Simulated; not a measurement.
# ZrNH+ (sextet): the correlation ladder, def2-SVP

How much of the correlation energy of ZrNH+ (sextet) does each wave-function method recover here?

The runs use an electronic-structure code, Gaussian basis; def2-SVP, core rule «outside noble gas», up to 5 orbitals frozen.

The runs, in order: UHF; CCSD(T) on ROHF; CCSD(T) on UHF; CISD as a restricted active space (open shells left free, so some higher excitations enter); CCSDT(Q) on ROHF; CCSDT(Q) on UHF.

26 further runs of the same task are left out: 8 for a known fault of the program, 8 that didn't finish, 10 set aside as unsound or not needed. Runs told in other sessions of the task aren't counted.

### 1 The geometry

The geometry is a PBE0/def2-TZVP stationary point (not a proven minimum) of the parent state, kept for this charge and spin. No spin-orbit coupling is included. Elements past krypton take def2 core potentials.

3 atoms, charge 1, spin multiplicity 6.

Atoms are counted from 1 here; the program's logs count them from 0.

Bond lengths: Zr1–N2 1.930 Å, N2–H3 1.019 Å. Angles: Zr1–N2–H3 180.0°.

Geometry (Å):

```xyz
3
charge 1, multiplicity 6
Zr    0.0000    0.0000    1.6263
N     0.0000    0.0000   -0.3035
H     0.0000    0.0000   -1.3229
```

In the tables R marks a restricted open-shell determinant and U an unrestricted one; energies count from the table's Hartree-Fock row.

### 2 UHF

in.yaml

```yaml
crystal:
  periodic: [false, false, false]
  atoms:
    - {symbol: Zr, position_ang: [0.000000, 0.000000, 1.626338]}
    - {symbol: N, position_ang: [0.000000, 0.000000, -0.303487]}
    - {symbol: H, position_ang: [0.000000, 0.000000, -1.322851]}
basis:
  gaussian: {orbitals: def2-SVP}
total_charge: 1
magnetization: {spin_polarized: true, initial_magnetization: 5}
hamiltonian: {xc: hf}
output: {orbitals: {seedname: orbitals}}
```

The run is started by

```bash
$ dft run in.yaml --threads 1 --pin off --events-out ev --progress --plain --max-ram 2393MiB
```

What it wrote:

```text
Functional definition: HF
  name "HF"
  cite "Fock, Z. Phys. 61, 126 (1930) doi:10.1007/BF01340294"
  parent pbe
  exchange = exact_x
  correlation = 0
525 factors; integrals over basis functions are off by at most 9.5e-4 eV
mean field evaluation 1: about -2750.0832 eV, gradient 1.6e1 eV
mean field evaluation 2: about -2750.0962 eV, gradient 1.6e1 eV
mean field evaluation 4: about -2751.5350 eV, gradient 1.8e0 eV
mean field evaluation 8: about -2751.6464 eV, gradient 2.1e-1 eV
mean field evaluation 16: about -2751.6838 eV, gradient 4.6e-1 eV
mean field evaluation 32: about -2751.6503 eV, gradient 1.6e-3 eV
mean field evaluation 64: about -2751.5603 eV, gradient 5.5e-1 eV
mean field evaluation 96: about -2751.7035 eV, gradient 1.0e0 eV
mean field evaluation 128: about -2751.2990 eV, gradient 1.5e0 eV
mean field evaluation 160: about -2751.7452 eV, gradient 3.4e-1 eV
mean field evaluation 192: about -2751.0810 eV, gradient 2.1e0 eV
mean field evaluation 224: about -2751.4778 eV, gradient 2.4e-1 eV
mean field evaluation 256: about -2751.7569 eV, gradient 6.4e-1 eV
mean field -2751.75463561 eV, -101.1251176523 hartree, gradient 2.1e-5 eV, S^2 8.768043; 6 other end points of the search recorded, 0 dependent functions left out
reference -2751.75463561 eV, -101.1251176523 hartree; 12, 7 occupied and 38, 43 virtual orbitals, 525 factors
Total energy: -2751.75463561 eV, -101.1251176523 hartree
```

It took 2 s on 1 thread of Arm Neoverse V2, shared host.

From the report: ⟨S²⟩ of the determinant 8.768 (pure sextet: 8.75).

### 3 CCSD(T) on ROHF

in.yaml: that of step 2 with these lines changed.

```diff
@@ -9,4 +9,4 @@
 total_charge: 1
-magnetization: {spin_polarized: true, initial_magnetization: 5}
-hamiltonian: {xc: hf}
-output: {orbitals: {seedname: orbitals}}
+magnetization: {spin_polarized: false, initial_magnetization: 5}
+correlation: {method: ccsd_t, electrons: outside_noble_gas}
+output: {forces: true}
```

The command is unchanged.

What it wrote (excerpt; [...] marks lines left out):

```text
Functional definition: HF
  name "HF"
  cite "Fock, Z. Phys. 61, 126 (1930) doi:10.1007/BF01340294"
  parent pbe
[...]
525 factors; integrals over basis functions are off by at most 9.5e-4 eV
[...]
mean field -2751.46734545 eV, -101.1145599338 hartree, gradient 4.1e-6 eV, S^2 8.750000; 25 other end points of the search recorded, 0 dependent functions left out
[...]
determinant -2751.46734545 eV, -101.1145599338 hartree, with singles and doubles -2755.61617207 eV, -101.2670264999 hartree
determinant -2751.38111364 eV, -101.1113909731 hartree, with singles and doubles -2755.63291230 eV, -101.2676416919 hartree
determinant -2751.21509951 eV, -101.1052900664 hartree, with singles and doubles -2755.35220020 eV, -101.2573257127 hartree
determinant -2751.19253001 eV, -101.1044606524 hartree, with singles and doubles -2755.35200357 eV, -101.2573184866 hartree
[...]
5 core orbitals not correlated: weight in the atoms' cores, before any rotation towards them, 0.926 or more for the frozen orbitals, at most 0.061 for the correlated occupied ones
reference -2751.38111364 eV, -101.1113909731 hartree; 7, 2 occupied and 38, 43 virtual orbitals, 525 factors
second order -3.46136548 eV of doubles, -0.11381778 eV of singles
cycle   1  -4.26146901 eV  change   -2.0e-6 eV  update   3.2e-6
[...]
cycle   3  -4.26147072 eV  change   -2.3e-7 eV  update   7.8e-7
perturbative correction -0.08353595 eV, -0.0030698895 hartree
[...]
Total energy: -2755.72612030 eV, -101.2710670229 hartree
Atom 0 at     0.000000     0.000000     1.626338 Å, force    -0.000000     0.000000     8.165566 eV/Å
Atom 1 at     0.000000     0.000000    -0.303487 Å, force     0.000000    -0.000000    -7.245708 eV/Å
Atom 2 at     0.000000     0.000000    -1.322851 Å, force    -0.000000     0.000000    -0.919858 eV/Å
Dipole moment:    -0.000000     0.000000    -0.472117 e Å
```

Run time: 16 s. Hardware: 1 thread of Arm Neoverse V2, shared host.

From the report: correlation -4.3450 eV; T1 0.016; largest double amplitude 0.14.

### 4 CCSD(T) on UHF

in.yaml: that of step 3 with these lines changed.

```diff
@@ -9,3 +9,3 @@
 total_charge: 1
-magnetization: {spin_polarized: false, initial_magnetization: 5}
+magnetization: {spin_polarized: true, initial_magnetization: 5}
 correlation: {method: ccsd_t, electrons: outside_noble_gas}
```

The command is unchanged.

What it wrote (excerpt; [...] marks lines left out):

```text
Functional definition: HF
  name "HF"
  cite "Fock, Z. Phys. 61, 126 (1930) doi:10.1007/BF01340294"
  parent pbe
[...]
525 factors; integrals over basis functions are off by at most 9.5e-4 eV
[...]
mean field -2751.75463561 eV, -101.1251176523 hartree, gradient 2.1e-6 eV, S^2 8.768043; 28 other end points of the search recorded, 0 dependent functions left out
determinant -2751.75463561 eV, -101.1251176523 hartree, with singles and doubles -2755.70511885 eV, -101.2702952336 hartree
determinant -2751.65027602 eV, -101.1212825080 hartree, with singles and doubles -2755.71008508 eV, -101.2704777394 hartree
determinant -2751.50757121 eV, -101.1160382030 hartree, with singles and doubles -2755.44426364 eV, -101.2607089814 hartree
determinant -2751.48443134 eV, -101.1151878287 hartree, with singles and doubles -2755.44365638 eV, -101.2606866651 hartree
[...]
5 core orbitals not correlated: weight in the atoms' cores, before any rotation towards them, 0.922 or more for the frozen orbitals, at most 0.066 for the correlated occupied ones
reference -2751.65027602 eV, -101.1212825080 hartree; 7, 2 occupied and 38, 43 virtual orbitals, 525 factors
second order -3.38554170 eV of doubles, -0.00000000 eV of singles
cycle   1  -4.06773779 eV  change   -1.8e-6 eV  update   2.8e-6
[...]
cycle   3  -4.06773922 eV  change   -1.2e-7 eV  update   7.0e-7
perturbative correction -0.07943491 eV, -0.0029191791 hartree
[...]
Total energy: -2755.79745015 eV, -101.2736883465 hartree
Atom 0 at     0.000000     0.000000     1.626338 Å, force    -0.000000    -0.000000     8.151438 eV/Å
Atom 1 at     0.000000     0.000000    -0.303487 Å, force     0.000000     0.000000    -7.229654 eV/Å
Atom 2 at     0.000000     0.000000    -1.322851 Å, force    -0.000000    -0.000000    -0.921784 eV/Å
Dipole moment:    -0.000000     0.000000    -0.469147 e Å
```

It took 17 s on 1 thread of Arm Neoverse V2, shared host.

From the report: ⟨S²⟩ of the determinant 8.767 (pure sextet: 8.75); correlation -4.1472 eV; T1 0.010; largest double amplitude 0.13.

### 5 CISD as a restricted active space (open shells left free, so some higher excitations enter)

in.yaml: that of step 4 with these lines changed.

```diff
@@ -9,4 +9,3 @@
 total_charge: 1
-magnetization: {spin_polarized: true, initial_magnetization: 5}
-correlation: {method: ccsd_t, electrons: outside_noble_gas}
-output: {forces: true}
+magnetization: {spin_polarized: false, initial_magnetization: 5}
+correlation: {active_space: {ras: {orbitals: [2, 5, 38], electrons: 9, max_holes: 2, max_particles: 2}, fixed_orbitals: true}}
```

Launched as before.

What it wrote (excerpt; [...] marks lines left out):

```text
Functional definition: HF
  name "HF"
  cite "Fock, Z. Phys. 61, 126 (1930) doi:10.1007/BF01340294"
  parent pbe
[...]
525 factors; integrals over basis functions are off by at most 9.5e-4 eV
[...]
mean field -2751.46734545 eV, -101.1145599338 hartree, gradient 4.1e-6 eV, S^2 8.750000; 20 other end points of the search recorded, 0 dependent functions left out
reference -2751.46734545 eV, -101.1145599338 hartree; 12, 7 occupied and 38, 43 virtual orbitals, 525 factors
state -2755.41076320 eV, -101.2594778629 hartree
Total energy: -2755.41076320 eV, -101.2594778629 hartree
```

Run time: 8 s. Hardware: 1 thread of Arm Neoverse V2, shared host.

From the report: 144,891 determinants.

### 6 CCSDT(Q) on ROHF

in.yaml: that of step 5 with these lines changed.

```diff
@@ -10,2 +10,2 @@
 magnetization: {spin_polarized: false, initial_magnetization: 5}
-correlation: {active_space: {ras: {orbitals: [2, 5, 38], electrons: 9, max_holes: 2, max_particles: 2}, fixed_orbitals: true}}
+correlation: {method: ccsdt_q, electrons: outside_noble_gas}
```

The command is unchanged.

What it wrote (excerpt; [...] marks lines left out):

```text
Functional definition: HF
  name "HF"
  cite "Fock, Z. Phys. 61, 126 (1930) doi:10.1007/BF01340294"
  parent pbe
[...]
898 factors; integrals over basis functions are off by at most 1.8e-7 eV
[...]
mean field -2751.46740944 eV, -101.1145622853 hartree, gradient 2.4e-6 eV, S^2 8.750000; 26 other end points of the search recorded, 0 dependent functions left out
[...]
determinant -2751.46740944 eV, -101.1145622853 hartree, with singles and doubles -2755.61623613 eV, -101.2670288541 hartree
determinant -2751.38118415 eV, -101.1113935645 hartree, with singles and doubles -2755.63297744 eV, -101.2676440857 hartree
determinant -2751.21516055 eV, -101.1052923096 hartree, with singles and doubles -2755.35226036 eV, -101.2573279235 hartree
determinant -2751.19259243 eV, -101.1044629463 hartree, with singles and doubles -2755.35206402 eV, -101.2573207082 hartree
[...]
determinant -2751.38118415 eV, -101.1113935645 hartree, with singles and doubles -2755.64264645 eV, -101.2679994152 hartree
determinant -2751.21516055 eV, -101.1052923096 hartree, with singles and doubles -2755.37200642 eV, -101.2580535776 hartree
determinant -2751.19259243 eV, -101.1044629463 hartree, with singles and doubles -2755.37087392 eV, -101.2580119591 hartree
5 core orbitals not correlated: weight in the atoms' cores, before any rotation towards them, 0.926 or more for the frozen orbitals, at most 0.061 for the correlated occupied ones
reference -2751.38118415 eV, -101.1113935645 hartree; 7, 2 occupied and 38, 43 virtual orbitals, 898 factors
second order -3.46136602 eV of doubles, -0.11381703 eV of singles
cycle   1  -4.05068375 eV  change   -4.7e-1 eV  update   5.1e-2
[...]
cycle  24  -4.37426456 eV  change    2.5e-7 eV  update   5.0e-7
perturbative correction -0.00449842 eV, -0.0001653139 hartree
Total energy: -2755.75994713 eV, -101.2723101359 hartree
```

Wall time 45 s (1 thread of Arm Neoverse V2, shared host); peak memory 0.46 GiB.

From the report: correlation -4.3788 eV; T1 0.016; largest double amplitude 0.20.

### 7 CCSDT(Q) on UHF

in.yaml: that of step 6 with these lines changed.

```diff
@@ -9,3 +9,3 @@
 total_charge: 1
-magnetization: {spin_polarized: false, initial_magnetization: 5}
+magnetization: {spin_polarized: true, initial_magnetization: 5}
 correlation: {method: ccsdt_q, electrons: outside_noble_gas}
```

Same command.

What it wrote (excerpt; [...] marks lines left out):

```text
Functional definition: HF
  name "HF"
  cite "Fock, Z. Phys. 61, 126 (1930) doi:10.1007/BF01340294"
  parent pbe
[...]
898 factors; integrals over basis functions are off by at most 1.8e-7 eV
[...]
mean field -2751.75469816 eV, -101.1251199510 hartree, gradient 2.3e-6 eV, S^2 8.768043; 26 other end points of the search recorded, 0 dependent functions left out
determinant -2751.75469816 eV, -101.1251199510 hartree, with singles and doubles -2755.70518238 eV, -101.2702975683 hartree
determinant -2751.65034529 eV, -101.1212850540 hartree, with singles and doubles -2755.71015058 eV, -101.2704801463 hartree
determinant -2751.50763119 eV, -101.1160404073 hartree, with singles and doubles -2755.44432399 eV, -101.2607111995 hartree
determinant -2751.48449273 eV, -101.1151900846 hartree, with singles and doubles -2755.44371692 eV, -101.2606888900 hartree
[...]
determinant -2751.65034529 eV, -101.1212850540 hartree, with singles and doubles -2755.71807727 eV, -101.2707714469 hartree
determinant -2751.50763119 eV, -101.1160404073 hartree, with singles and doubles -2755.45726475 eV, -101.2611867637 hartree
determinant -2751.48449273 eV, -101.1151900846 hartree, with singles and doubles -2755.45623709 eV, -101.2611489977 hartree
5 core orbitals not correlated: weight in the atoms' cores, before any rotation towards them, 0.922 or more for the frozen orbitals, at most 0.066 for the correlated occupied ones
reference -2751.65034529 eV, -101.1212850540 hartree; 7, 2 occupied and 38, 43 virtual orbitals, 898 factors
second order -3.38554256 eV of doubles, -0.00000000 eV of singles
cycle   1  -3.84991284 eV  change   -4.6e-1 eV  update   5.2e-2
[...]
cycle  25  -4.17319503 eV  change    2.9e-7 eV  update   2.7e-7
perturbative correction -0.00418608 eV, -0.0001538354 hartree
Total energy: -2755.82772640 eV, -101.2748009782 hartree
```

It took 50 s on 1 thread of Arm Neoverse V2, shared host; peak memory 0.38 GiB.

From the report: ⟨S²⟩ of the determinant 8.767 (pure sextet: 8.75); correlation -4.1774 eV; T1 0.010; largest double amplitude 0.18.

### 8 The ladder

No level here is safe as a reference; RCCSDT(Q) serves as a yardstick only. Rows without a time are mean-field rows or come out of runs for another level: lower rungs of the coupled-cluster runs, or the Hartree-Fock search. The times of RCCSD(T), UCCSD(T) include forces.

| method | energy from the lowest ROHF (kcal/mol) | from RCCSDT(Q) (kcal/mol) | time |
| --- | --- | --- | --- |
| ROHF | 0.00 | +98.99 |  |
| RMP2 | -80.46 | +18.53 |  |
| UMP2 | -82.29 | +16.70 |  |
| RCCSD | -96.28 | +2.71 |  |
| UCCSD | -98.02 | +0.97 |  |
| RCCSD(T) | -98.21 | +0.78 | 16 s |
| UCCSD(T) | -99.85 | -0.86 | 17 s |
| RCCSDT | -98.89 | +0.10 |  |
| UCCSDT | -100.46 | -1.47 |  |
| RCCSDT(Q) | -98.99 | 0 | 45 s |
| UCCSDT(Q) | -100.55 | -1.56 | 50 s |

Not comparable, so not listed: CISD as a restricted active space (open shells left free, so some higher excitations enter) (they don't share determinant, frozen orbitals or solution with the rows shown, or repeat one).

Left out of the table: UHF (another determinant or state than the rows shown).

The ROHF row is the lowest such solution found; the determinant under the restricted MP2 and coupled-cluster rows lies 0.09 eV higher.

### 9 Results

```
                     quantity            value
RCCSDT(Q) from the ROHF energy       -4.2926 eV
          RMP2 from RCCSDT(Q)  +18.53 kcal/mol
          UMP2 from RCCSDT(Q)  +16.70 kcal/mol
         RCCSD from RCCSDT(Q)   +2.71 kcal/mol
      RCCSD(T) from RCCSDT(Q)   +0.78 kcal/mol
      UCCSD(T) from RCCSDT(Q)   -0.86 kcal/mol
     UCCSDT(Q) from RCCSDT(Q)   -1.56 kcal/mol
                T1 diagnostic            0.016
```

RCCSD(T) misses by +0.78 kcal/mol, 0.8 % of the correlation energy. CCSD(T) misses by +0.78 kcal/mol on the restricted determinant and by -0.86 kcal/mol on the unrestricted one; the two need not hold the same state or core. Coupled cluster took another determinant than the lowest Hartree-Fock one. Warnings: coupled cluster took another determinant than the lowest.
